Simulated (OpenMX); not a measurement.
# BeTe under changes of volume

One of the cells (21.254 Å³/atom); the others are scaled copies at fixed shape and fractional positions:

```
Te Be
1.0
     0.00000    2.77000    2.77000
     2.77000    0.00000    2.77000
     2.77000    2.77000    0.00000
Te Be
1 1
Cartesian
  4.1550 4.1550 4.1550
  0.0000 0.0000 0.0000
```

- Program: OpenMX 3.8.5
- Functional: PBE
- Potentials or basis: OpenMX 2013 PBE set, Te7.0-s3p2d2, Be7.0-s2p1, fixed grid of 42 × 42 × 42 points
- k mesh: 9 × 9 × 9
- Occupations: fermi-dirac, width 0.05 eV
- Spin: no spin polarisation

| volume (Å³/atom) | energy over the lowest point (meV/atom) | gap on the mesh (eV) |
| --- | --- | --- |
| 19.979 | 100.51 | 2.04 |
| 20.404 | 72.07 | 2.08 |
| 20.829 | ? | ? |
| 21.254 | 30.51 | 2.16 |
| 21.679 | 16.50 | 2.19 |
| 22.104 | 6.48 | 2.22 |
| 22.529 | 0.00 | 2.25 |

Question: What does the run at 20.829 Å³/atom give?

Answer: Energy over the lowest point 48.95 meV/atom; gap on the mesh 2.12 eV.

Worked out: A Birch-Murnaghan fit of order 3 (a polynomial in V^(-2/3)) to the other rows has its minimum at 23.19 Å³/atom, just outside them, with B0 = V·E''(V) = 58 GPa and B' = 4.1. It gives 48.89 meV/atom at 20.829 Å³/atom, against the run's 48.95. A straight line through the other rows of the gap, of slope 1.76 eV per unit of ln V, gives 2.12 eV, against the run's 2.12.

Energies are extrapolated to zero smearing.

Caveats: the basis has few d functions beyond the semicore shells, which can make volumes several per cent too large; spin-orbit coupling is left out, which moves the levels of the heavy elements; an odd mesh through Γ misses points on the zone boundary, where band edges often lie; the basis of atomic orbitals isn't converged, which shifts pressures, moduli and gaps.

Cost: 7 timed runs behind this (PBE single point; inputs of 2 atoms) took 33 to 38 s of wall time each (median 35 s), on one thread of Arm Neoverse V2. Launch command: `openmx BeTe.dat -nt 1 > BeTe.std`. The hosts were shared with other jobs, which can slow a run.
